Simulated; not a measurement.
# K2GaAuBr6: energies, forces and stress near the listed structure

How do energy, forces, pressure and gap of K2GaAuBr6 change under random distortions, further strains and shifts, distortions that keep the symmetry? Each case is one self-consistent run.

Method: DFT PBE, scalar-relativistic, plane waves, PAW.

1 further run of the same task is left out (it didn't finish).

## 1. The structure to begin with

Symmetry: Fm-3m, No. 225, cubic system. Conventional cell: a = 10.806 Å, b = 10.806 Å, c = 10.806 Å, α = 90.00°, β = 90.00°, γ = 90.00°. Around K (site symmetry -43m) lie 12 Br at 3.82 Å. Ga (site symmetry m-3m) has 6 Br at 2.62 Å as nearest neighbours. Au (site symmetry m-3m) is surrounded by 6 Br at 2.78 Å. Br (site symmetry 4mm) is surrounded by 1 Ga at 2.62 Å and 1 Au at 2.78 Å.

Structure file:

```cif
data_structure
_symmetry_space_group_name_H-M 'Fm-3m'
_symmetry_Int_Tables_number 225
_cell_length_a 10.8062
_cell_length_b 10.8062
_cell_length_c 10.8062
_cell_angle_alpha 90.000
_cell_angle_beta 90.000
_cell_angle_gamma 90.000
_cell_volume 1261.89
loop_
_atom_site_label
_atom_site_type_symbol
_atom_site_symmetry_multiplicity
_atom_site_Wyckoff_symbol
_atom_site_fract_x
_atom_site_fract_y
_atom_site_fract_z
_atom_site_occupancy
K1 K 8 c 0.25000 0.25000 0.75000 1
Ga1 Ga 4 a 0.00000 0.00000 0.00000 1
Au1 Au 4 b 0.50000 0.00000 0.00000 1
Br1 Br 24 e 0.24263 0.00000 0.00000 1
```

The structure comes from the Materials Project (structure only).

## 2. A distortion that keeps the symmetry

What differs from the listed cell: strain xx, yy, zz, yz, xz, xy = +4.5, +4.5, +4.5, +0.0, +0.0, +0.0 %; atoms moved by 0.15 Å root mean square, at most 0.19 Å.

input.yaml reads:

```yaml
crystal:
  lattice:
    - [0.0, 5.6437634749, 5.6437634749]
    - [5.6437634749, 0.0, 5.6437634749]
    - [5.6437634749, 5.6437634749, 0.0]
  atoms:
    - { symbol: K, position: [0.75, 0.75, 0.75] }
    - { symbol: K, position: [0.25, 0.25, 0.25] }
    - { symbol: Ga, position: [0.0, 0.0, 0.0] }
    - { symbol: Au, position: [0.5, 0.5, 0.5] }
    - { symbol: Br, position: [0.7752941611, 0.2247058389, 0.2247058389] }
    - { symbol: Br, position: [0.2247058389, 0.2247058389, 0.7752941611] }
    - { symbol: Br, position: [0.2247058389, 0.7752941611, 0.7752941611] }
    - { symbol: Br, position: [0.2247058389, 0.7752941611, 0.2247058389] }
    - { symbol: Br, position: [0.7752941611, 0.2247058389, 0.7752941611] }
    - { symbol: Br, position: [0.7752941611, 0.7752941611, 0.2247058389] }
basis:
  ecutwfc: 420
kpoints:
  mp_grid: { grid: [6, 6, 6] }
hamiltonian:
  xc: pbe
scf:
  occupations: { method: gaussian, width: 0.1 }
output:
  forces: true
  stress: true
  eigenvalues: true
  write_density: true
  write_potential: true
  elf: true
  volumetric_format: npy
```

Launch:

```sh
> dft run input.yaml --threads 2 --pin off --max-ram 2662MiB --backend cpu --events-out ev --progress --plain --runs-dir out
```

Standard output, shortened:

```text
Warning: RAYON_NUM_THREADS=2 ignored (pool sized by the plan → 2); use --threads N
[...]
Pseudopotentials: kind: paw
Pseudopotential: K, paw, valence charge 9, recommended cutoff 420 eV (normal), K.paw
Pseudopotential: Ga, paw, valence charge 13, recommended cutoff 420 eV (normal), Ga.paw
Pseudopotential: Au, paw, valence charge 19, recommended cutoff 420 eV (normal), Au.paw
Pseudopotential: Br, paw, valence charge 7, recommended cutoff 420 eV (normal), Br.paw
Functional definition: PBE
[...]
Crystal: 10 atoms, lattice volume = 359.531 Å³
Basis set: ecut = 420 eV, 6975 PW (Γ), exchange–correlation on 108×108×108 points (8 copies of the dense FFT grid, shifted against one another)
Bands: 56, of which v1, the nominal top of the filled ones, is band 46 counted from 1 (45 counted from 0)
Symmetry: 48 space group operations
Space group: Fm-3m (ITA 225), of the structure as read, at distance tolerance 7.1e-5 Å
k-points: 16 of 216
[...]
SCF iter   1: F=—  HF=-36715.715241 eV  |F-HF|=—  |Δ(HF+E_count)|=         —  Δρ=1.29e-3  dr2=1.28e-2  ethr=1.77e-3  ⟨swp⟩=7.9  Hψ=3923  notcnv=0  defer=30
[...]
SCF iter   8: F=-36715.720776 eV  HF=-36715.720776 eV  |F-HF|=6.58e-9  |Δ(HF+E_count)|=   3.86e-8  Δρ=1.62e-6  dr2=1.09e-8  ethr=1.09e-10  ⟨swp⟩=21.1  Hψ=7756  notcnv=0
[...]
SCF converged after 8 iterations
Free energy (F): -36715.720776 eV
[...]
E sigma→0 (E₀):  -36715.717154 eV
Entropy (-TS):   -0.007245 eV (-0.724 meV/atom)
Fermi energy:    2.128327 eV
[...]
--- Forces (eV/Å), atoms counted from 1 ---
  atom   1  K     -0.00000000     0.00000000     0.00000000
  atom   2  K     -0.00000000     0.00000000     0.00000000
  atom   3  Ga     0.00000000     0.00000000     0.00000000
  atom   4  Au     0.00000000    -0.00000000    -0.00000000
  atom   5  Br     0.86815790    -0.00000000    -0.00000000
  atom   6  Br    -0.00000000     0.00000000     0.86815790
  atom   7  Br    -0.86815790     0.00000000     0.00000000
  atom   8  Br     0.00000000     0.86815790     0.00000000
[...]
--- Stress (GPa, compression-positive) ---
       -1.096134       0.000000      -0.000000
       -0.000000      -1.096134       0.000000
       -0.000000      -0.000000      -1.096134
  P = ⅓ Tr σ = -1.0961 GPa (-10.961 kbar)
--- Band table (eV; the first three rows and the last of 16) ---
[...]
```

It took 28 s on 2 threads of an x86-64 CPU, shared host; peak memory 0.78 GiB.

Axes a, b and c in the maps are those of this run's conventional cell (a, b, c = 11.288, 11.288, 11.288 Å).

Density in a lattice plane of the grid's cell (edges 11.29 and 11.29 Å, at 0.000 of the third edge), which holds Ga and Au and Br.

Ten even steps from '0' (0.00 e/Å³) to '9' (52.69 e/Å³):
```
000000000000100000000000
000000000000000000000000
000000000000000000000000
000000000000000000000000
000000000000000000000000
000000000000000000000000
000000000000000000000000
000000000000000000000000
100000000000000000000000
210000000001910000000001
100000000000000000000000
000000000000000000000000
000000000000000000000000
000000000000000000000000
000000000000000000000000
000000000000000000000000
000000000000000000000000
000000000000000000000000
000000000000100000000000
910000000001210000000001
```
Columns run along the first of these edges and rows up along the second, over one cell in 24 and 20 even steps from the bottom left corner. Atoms in the plane (fractional): Ga at (0.00, 0.00), Ga at (0.50, 0.50), Au at (0.00, 0.50), Au at (0.50, 0.00), Br at (0.22, 0.00), Br at (0.72, 0.50), Br at (0.00, 0.22), Br at (0.50, 0.72), Br at (0.28, 0.50), Br at (0.78, 0.00), Br at (0.00, 0.78), Br at (0.50, 0.28).

ELF in the same plane.

Values, 12 rows by 12 columns:
```
0.25 0.17 0.75 0.89 0.32 0.20 0.39 0.20 0.32 0.89 0.75 0.17
0.64 0.75 0.04 0.25 0.02 0.32 0.52 0.32 0.02 0.25 0.04 0.75
0.00 0.89 0.25 0.00 0.25 0.89 0.00 0.89 0.25 0.00 0.25 0.89
0.52 0.32 0.02 0.25 0.04 0.75 0.64 0.75 0.04 0.25 0.02 0.32
0.39 0.20 0.32 0.89 0.75 0.17 0.25 0.17 0.75 0.89 0.32 0.20
0.78 0.39 0.52 0.00 0.64 0.25 0.46 0.25 0.64 0.00 0.52 0.39
0.39 0.20 0.32 0.89 0.75 0.17 0.25 0.17 0.75 0.89 0.32 0.20
0.52 0.32 0.02 0.25 0.04 0.75 0.64 0.75 0.04 0.25 0.02 0.32
0.00 0.89 0.25 0.00 0.25 0.89 0.00 0.89 0.25 0.00 0.25 0.89
0.64 0.75 0.04 0.25 0.02 0.32 0.52 0.32 0.02 0.25 0.04 0.75
0.25 0.17 0.75 0.89 0.32 0.20 0.39 0.20 0.32 0.89 0.75 0.17
0.46 0.25 0.64 0.00 0.52 0.39 0.78 0.39 0.52 0.00 0.64 0.25
```
Columns run along the first of these edges and rows up along the second, over one cell in 12 and 12 even steps from the bottom left corner. Atoms in the plane (fractional): Ga at (0.00, 0.00), Ga at (0.50, 0.50), Au at (0.00, 0.50), Au at (0.50, 0.00), Br at (0.22, 0.00), Br at (0.72, 0.50), Br at (0.00, 0.22), Br at (0.50, 0.72), Br at (0.28, 0.50), Br at (0.78, 0.00), Br at (0.00, 0.78), Br at (0.50, 0.28).

Both are smooth fields of the valence electrons: close to the nuclei they are not physical.

The highest ELF values outside the cores: 0.91 beside Br, off the lines to its neighbours, 0.9 Å from Br; 0.84 in the shell around Br, 0.9 Å from Br.

## 3. A change within the space group

What differs from the listed cell: strain xx, yy, zz, yz, xz, xy = +3.5, +3.5, +3.5, +0.0, +0.0, +0.0 %; atoms moved by 0.10 Å root mean square, at most 0.13 Å.

input.yaml reads:

```yaml
crystal:
  lattice:
    - [0.0, 5.5896783538, 5.5896783538]
    - [5.5896783538, 0.0, 5.5896783538]
    - [5.5896783538, 5.5896783538, 0.0]
  atoms:
    - { symbol: K, position: [0.75, 0.75, 0.75] }
    - { symbol: K, position: [0.25, 0.25, 0.25] }
    - { symbol: Ga, position: [0.0, 0.0, 0.0] }
    - { symbol: Au, position: [0.5, 0.5, 0.5] }
    - { symbol: Br, position: [0.7454272259, 0.2545727741, 0.2545727741] }
    - { symbol: Br, position: [0.2545727741, 0.2545727741, 0.7454272259] }
    - { symbol: Br, position: [0.2545727741, 0.7454272259, 0.7454272259] }
    - { symbol: Br, position: [0.2545727741, 0.7454272259, 0.2545727741] }
    - { symbol: Br, position: [0.7454272259, 0.2545727741, 0.7454272259] }
    - { symbol: Br, position: [0.7454272259, 0.7454272259, 0.2545727741] }
basis:
  ecutwfc: 420
kpoints:
  mp_grid: { grid: [6, 6, 6] }
hamiltonian:
  xc: pbe
scf:
  occupations: { method: gaussian, width: 0.1 }
output:
  forces: true
  stress: true
  eigenvalues: true
  populations: true
```

Launch:

```sh
> dft run input.yaml --threads 2 --pin off --max-ram 2662MiB --backend cpu --events-out ev --progress --plain --runs-dir out
```

Standard output, shortened:

```text
Warning: RAYON_NUM_THREADS=2 ignored (pool sized by the plan → 2); use --threads N
[...]
[... 6 set-up lines as earlier in the session ...]
[...]
Crystal: 10 atoms, lattice volume = 349.293 Å³
Basis set: ecut = 420 eV, 6855 PW (Γ), exchange–correlation on 108×108×108 points (8 copies of the dense FFT grid, shifted against one another)
Bands: 56, of which v1, the nominal top of the filled ones, is band 46 counted from 1 (45 counted from 0)
[... 1 set-up line as earlier in the session ...]
[...]
  atom   2  K      0.00000000     0.00000000     0.00000000
  atom   3  Ga     0.00000000    -0.00000000     0.00000000
  atom   4  Au     0.00000000    -0.00000000     0.00000000
  atom   5  Br    -0.41525362    -0.00000000    -0.00000000
  atom   6  Br    -0.00000000     0.00000000    -0.41525362
  atom   7  Br     0.41525362     0.00000000     0.00000000
  atom   8  Br     0.00000000    -0.41525362    -0.00000000
[...]
--- Stress (GPa, compression-positive) ---
       -1.890195       0.000000      -0.000000
       -0.000000      -1.890195      -0.000000
       -0.000000      -0.000000      -1.890195
  P = ⅓ Tr σ = -1.8902 GPa (-18.902 kbar)
--- Band table (eV; the first three rows and the last of 16) ---
[...]
--- Löwdin populations: 10 sites ---
  site symbol       q [e]
     0      K      8.2414
     1      K      8.2414
     2     Ga     12.9039
     3     Au     18.3551
     4     Br      7.3275
     5     Br      7.3275
     6     Br      7.3275
     7     Br      7.3275
     8     Br      7.3275
     9     Br      7.3275
  spilling = 0.003189 (of n_electrons = 92.000000)
```

It took 28 s on 2 threads of an x86-64 CPU, shared host; peak memory 0.77 GiB.

Site by site:

| atom | Löwdin electrons |
| --- | --- |
| K1 | 8.24 |
| K2 | 8.24 |
| Ga3 | 12.90 |
| Au4 | 18.36 |
| Br5 | 7.33 |
| Br6 | 7.33 |
| Br7 | 7.33 |
| Br8 | 7.33 |
| Br9 | 7.33 |
| Br10 | 7.33 |

The Löwdin counts miss 0.29 of the 92 electrons, which the atomic orbitals do not span, so they are no charges.

## 4. Random moves and strain, cell strained

What differs from the listed cell: strain xx, yy, zz, yz, xz, xy = +3.7, +5.6, +2.5, +2.0, -0.5, +0.2 %; atoms moved by 0.06 Å root mean square, at most 0.10 Å.

input.yaml reads:

```yaml
crystal:
  lattice:
    - [-0.0149125808, 5.8118001648, 5.6448981278]
    - [5.5757383326, 0.1180039006, 5.5119816464]
    - [5.6105343545, 5.7136797053, 0.0832078786]
  atoms:
    - { symbol: K, position: [0.7515759445, 0.7617201041, 0.7509189154] }
    - { symbol: K, position: [0.2441135742, 0.2516610807, 0.2502970512] }
    - { symbol: Ga, position: [-0.0015842731, -0.0034961353, 0.0080194569] }
    - { symbol: Au, position: [0.4930197595, 0.4990977417, 0.4990292626] }
    - { symbol: Br, position: [0.7602140315, 0.2316850769, 0.2493508319] }
    - { symbol: Br, position: [0.2381387687, 0.2470614093, 0.7592886384] }
    - { symbol: Br, position: [0.2462054207, 0.7570889789, 0.7553603445] }
    - { symbol: Br, position: [0.2538954377, 0.7577126939, 0.227817859] }
    - { symbol: Br, position: [0.7578311442, 0.2434070318, 0.7559933134] }
    - { symbol: Br, position: [0.756590192, 0.754062018, 0.2439243266] }
basis:
  ecutwfc: 420
kpoints:
  mp_grid: { grid: [6, 6, 6] }
hamiltonian:
  xc: pbe
scf:
  occupations: { method: gaussian, width: 0.1 }
output:
  forces: true
  stress: true
  eigenvalues: true
  populations: true
```

Launch:

```sh
> dft run input.yaml --threads 2 --pin off --max-ram 2662MiB --backend cpu --events-out ev --progress --plain --runs-dir out
```

Standard output, shortened:

```text
Warning: RAYON_NUM_THREADS=2 ignored (pool sized by the plan → 2); use --threads N
[...]
[... 6 set-up lines as earlier in the session ...]
[...]
Crystal: 10 atoms, lattice volume = 353.602 Å³
Basis set: ecut = 420 eV, 6911 PW (Γ), exchange–correlation on 120×108×108 points (8 copies of the dense FFT grid, shifted against one another)
Bands: 56, of which v1, the nominal top of the filled ones, is band 46 counted from 1 (45 counted from 0)
Symmetry: 1 space group operations
Space group: P1 (ITA 1), of the structure as read, at distance tolerance 7.1e-5 Å
[...]
  atom   2  K      0.00531951    -0.00484834    -0.00050081
  atom   3  Ga    -0.08523932    -0.12129197    -0.00834560
  atom   4  Au     0.07018654     0.09477731     0.02696845
  atom   5  Br    -0.05543870     0.00338197     0.01315710
  atom   6  Br     0.00546125    -0.05823830     0.04290309
  atom   7  Br     0.07563848    -0.03938923    -0.02604872
  atom   8  Br     0.02280285    -0.06962663    -0.08166614
[...]
--- Stress (GPa, compression-positive) ---
       -2.383168      -0.012782       0.088262
       -0.012782      -2.521650      -0.343917
        0.088262      -0.343917      -2.291085
  P = ⅓ Tr σ = -2.3986 GPa (-23.986 kbar)
--- Band table (eV; the first three rows and the last of 112) ---
[...]
--- Löwdin populations: 10 sites ---
  site symbol       q [e]
     0      K      8.2405
     1      K      8.2400
     2     Ga     12.8593
     3     Au     18.4709
     4     Br      7.2993
     5     Br      7.3023
     6     Br      7.3263
     7     Br      7.3240
     8     Br      7.3587
     9     Br      7.2982
  spilling = 0.003049 (of n_electrons = 92.000000)
```

It took 3.7 min on 2 threads of an x86-64 CPU, shared host; peak memory 1.6 GiB.

By site:

| atom | Löwdin electrons |
| --- | --- |
| K1 | 8.24 |
| K2 | 8.24 |
| Ga3 | 12.86 |
| Au4 | 18.47 |
| Br5 | 7.30 |
| Br6 | 7.30 |
| Br7 | 7.33 |
| Br8 | 7.32 |
| Br9 | 7.36 |
| Br10 | 7.30 |

The Löwdin counts miss 0.28 of the 92 electrons, which the atomic orbitals do not span, so they are no charges.

Sizes of the forces (eV/Å): K1 0.01, K2 0.01, Ga3 0.15, Au4 0.12, Br5 0.06, Br6 0.07, Br7 0.09, Br8 0.11, Br9 0.15, Br10 0.07.

## 5. A change within the space group

Against the listed cell: strain xx, yy, zz, yz, xz, xy = +3.2, +3.2, +3.2, +0.0, +0.0, +0.0 %; atoms moved by 0.06 Å root mean square, at most 0.08 Å.

input.yaml reads:

```yaml
crystal:
  lattice:
    - [0.0, 5.5733069335, 5.5733069335]
    - [5.5733069335, 0.0, 5.5733069335]
    - [5.5733069335, 5.5733069335, 0.0]
  atoms:
    - { symbol: K, position: [0.75, 0.75, 0.75] }
    - { symbol: K, position: [0.25, 0.25, 0.25] }
    - { symbol: Ga, position: [0.0, 0.0, 0.0] }
    - { symbol: Au, position: [0.5, 0.5, 0.5] }
    - { symbol: Br, position: [0.7502059356, 0.2497940644, 0.2497940644] }
    - { symbol: Br, position: [0.2497940644, 0.2497940644, 0.7502059356] }
    - { symbol: Br, position: [0.2497940644, 0.7502059356, 0.7502059356] }
    - { symbol: Br, position: [0.2497940644, 0.7502059356, 0.2497940644] }
    - { symbol: Br, position: [0.7502059356, 0.2497940644, 0.7502059356] }
    - { symbol: Br, position: [0.7502059356, 0.7502059356, 0.2497940644] }
basis:
  ecutwfc: 420
kpoints:
  mp_grid: { grid: [6, 6, 6] }
hamiltonian:
  xc: pbe
scf:
  occupations: { method: gaussian, width: 0.1 }
output:
  forces: true
  stress: true
  eigenvalues: true
  write_density: true
  write_potential: true
  elf: true
  volumetric_format: npy
```

Launch:

```sh
> dft run input.yaml --threads 2 --pin off --max-ram 2662MiB --backend cpu --events-out ev --progress --plain --runs-dir out
```

Standard output, shortened:

```text
Warning: RAYON_NUM_THREADS=2 ignored (pool sized by the plan → 2); use --threads N
[...]
[... 6 set-up lines as earlier in the session ...]
[...]
Crystal: 10 atoms, lattice volume = 346.233 Å³
Basis set: ecut = 420 eV, 6735 PW (Γ), exchange–correlation on 108×108×108 points (8 copies of the dense FFT grid, shifted against one another)
Bands: 56, of which v1, the nominal top of the filled ones, is band 46 counted from 1 (45 counted from 0)
[... 1 set-up line as earlier in the session ...]
[...]
SCF converged after 8 iterations
Free energy (F): -36716.228699 eV
[...]
E sigma→0 (E₀):  -36716.220405 eV
Entropy (-TS):   -0.016588 eV (-1.659 meV/atom)
Fermi energy:    2.781957 eV
[...]
--- Forces (eV/Å), atoms counted from 1 ---
  atom   1  K      0.00000000    -0.00000000     0.00000000
  atom   2  K     -0.00000000     0.00000000    -0.00000000
  atom   3  Ga     0.00000000     0.00000000    -0.00000000
  atom   4  Au    -0.00000000     0.00000000    -0.00000000
  atom   5  Br    -0.27230839    -0.00000000    -0.00000000
  atom   6  Br     0.00000000     0.00000000    -0.27230839
  atom   7  Br     0.27230839     0.00000000    -0.00000000
  atom   8  Br     0.00000000    -0.27230839     0.00000000
[...]
--- Stress (GPa, compression-positive) ---
       -2.025735      -0.000000       0.000000
        0.000000      -2.025735       0.000000
       -0.000000      -0.000000      -2.025735
  P = ⅓ Tr σ = -2.0257 GPa (-20.257 kbar)
--- Band table (eV; the first three rows and the last of 16) ---
[...]
```

Run time: 27 s. Hardware: 2 threads of an x86-64 CPU, shared host; peak memory 0.79 GiB.

The maps below are laid out on this run's own conventional cell (a, b, c = 11.147, 11.147, 11.147 Å).

Density in a lattice plane of the grid's cell (edges 11.15 and 11.15 Å, at 0.000 of the third edge), which holds Ga and Au and Br.

Ten even steps from '0' (0.00 e/Å³) to '9' (52.41 e/Å³):
```
000000000000100000000000
000000000000000000000000
000000000000000000000000
000000000000000000000000
000000000000000000000000
000000000000000000000000
000000000000000000000000
000000000000000000000000
100000000000000000000000
210000000001910000000001
100000000000000000000000
000000000000000000000000
000000000000000000000000
000000000000000000000000
000000000000000000000000
000000000000000000000000
000000000000000000000000
000000000000000000000000
000000000000100000000000
910000000001210000000001
```
Columns run along the first of these edges and rows up along the second, over one cell in 24 and 20 even steps from the bottom left corner. Atoms in the plane (fractional): Ga at (0.00, 0.00), Ga at (0.50, 0.50), Au at (0.00, 0.50), Au at (0.50, 0.00), Br at (0.25, 0.00), Br at (0.75, 0.50), Br at (0.00, 0.25), Br at (0.50, 0.75), Br at (0.25, 0.50), Br at (0.75, 0.00), Br at (0.00, 0.75), Br at (0.50, 0.25).

ELF in the same plane.

Ten even steps from ' ' (0.00) to '@' (0.90):
```
..::::--%%%%**%%##::--++**++--::##%%**%%%%--::::
--::....++%%@@%%==  ..::::::..  ==%%@@%%++....::
####==    --++--    --++**++--    --++--    ==##
==%%@@**          **@@%%++%%@@**          **@@%%
  --@@%%--      --%%@@--  --@@%%--      --%%@@--
++%%@@**          **@@%%==%%@@**          **@@%%
**++--    --++--    ==######==    --++--    --++
::::..  ==%%@@%%++....::--::....++%%@@%%==  ..::
**++--::##%%**%%%%--::::..::::--%%%%**%%##::--++
%%**--::%%::  ::%%++::  ++  ::++%%::  ::%%::--**
**++--::##%%**%%%%--::::..::::--%%%%**%%##::--++
::::..  ==%%@@%%++....::--::....++%%@@%%==  ..::
**++--    --++--    ==######==    --++--    --++
++%%@@**          **@@%%==%%@@**          **@@%%
  --@@%%--      --%%@@--  --@@%%--      --%%@@--
==%%@@**          **@@%%++%%@@**          **@@%%
####==    --++--    --++**++--    --++--    ==##
--::....++%%@@%%==  ..::::::..  ==%%@@%%++....::
..::::--%%%%**%%##::--++**++--::##%%**%%%%--::::
++  ::++%%::  ::%%::--**%%**--::%%::  ::%%++::  
```
Columns run along the first of these edges and rows up along the second, over one cell in 24 and 20 even steps from the bottom left corner. Atoms in the plane (fractional): Ga at (0.00, 0.00), Ga at (0.50, 0.50), Au at (0.00, 0.50), Au at (0.50, 0.00), Br at (0.25, 0.00), Br at (0.75, 0.50), Br at (0.00, 0.25), Br at (0.50, 0.75), Br at (0.25, 0.50), Br at (0.75, 0.00), Br at (0.00, 0.75), Br at (0.50, 0.25).

Both are smooth fields of the valence electrons: close to the nuclei they are not physical.

Outside the cores ELF peaks at 0.91 beside Br, off the lines to its neighbours, 0.9 Å from Br.

(Continued in part 2 of 2.)
